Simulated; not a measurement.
The system is MgTi.

```
Ti Mg
1.0
     2.89434    0.00000    0.00000
    -1.44717    2.50657    0.00000
     0.00000    0.00000    5.25892
Ti Mg
1 1
Cartesian
  1.4472 0.8355 2.6295
  0.0000 0.0000 0.0000
```

The cell comes from a database or a generator and needn't be the stable form of this composition.

| Quantity | Value |
| --- | --- |
| Program | unnamed code |
| Task | relaxation of cell and atoms |
| Functional | LDA |
| Potentials or basis | all-electron LAPW, scalar-relativistic |
| Basis error allowed | 0.001 eV/atom |
| k mesh | 11 × 11 × 5 |
| Occupations | methfessel-paxton, width 0.1 eV |
| Spin | no spin polarisation |

At the start: volume 19.08 Å³/atom.

Question: How do energy, volume and symmetry change on relaxing?

Answer: Over 5 steps the energy falls by 21.5 meV/atom and the volume is 17.75 Å³/atom (-6.9 %); space group P-6m2 (No. 187, to 0.05 Å).

Step by step:
| step | energy change (eV) | largest force (eV/Å) | volume (Å³) |
| --- | --- | --- | --- |
| 1 | 0.0000 | 0.0000 | 38.15 |
| 2 | -0.0264 | 0.0000 | 34.14 |
| 3 | -0.0428 | 0.0000 | 35.64 |
| 4 | -0.0430 | 0.0000 | 35.51 |
| 5 | -0.0430 | 0.0000 | 35.51 |

Final structure:
```
CELL_PARAMETERS angstrom
2.82193 0.00000 0.00000
-1.41097 2.44386 0.00000
0.00000 0.00000 5.14835
ATOMIC_POSITIONS crystal
Ti 0.66667 0.33333 0.50000
Mg 0.00000 0.00000 0.00000
```

Time and hardware: the LDA cell relaxation behind this (2 atoms in its input) needed 25 s of wall time on one thread of Arm Neoverse V2, with a peak memory of 0.27 GiB. The command was `dft run input.yaml --threads 1 --pin off --max-ram 3072MiB --backend cpu --events-out ev --progress --plain --runs-dir out`. The host was shared, and the program was a development build.
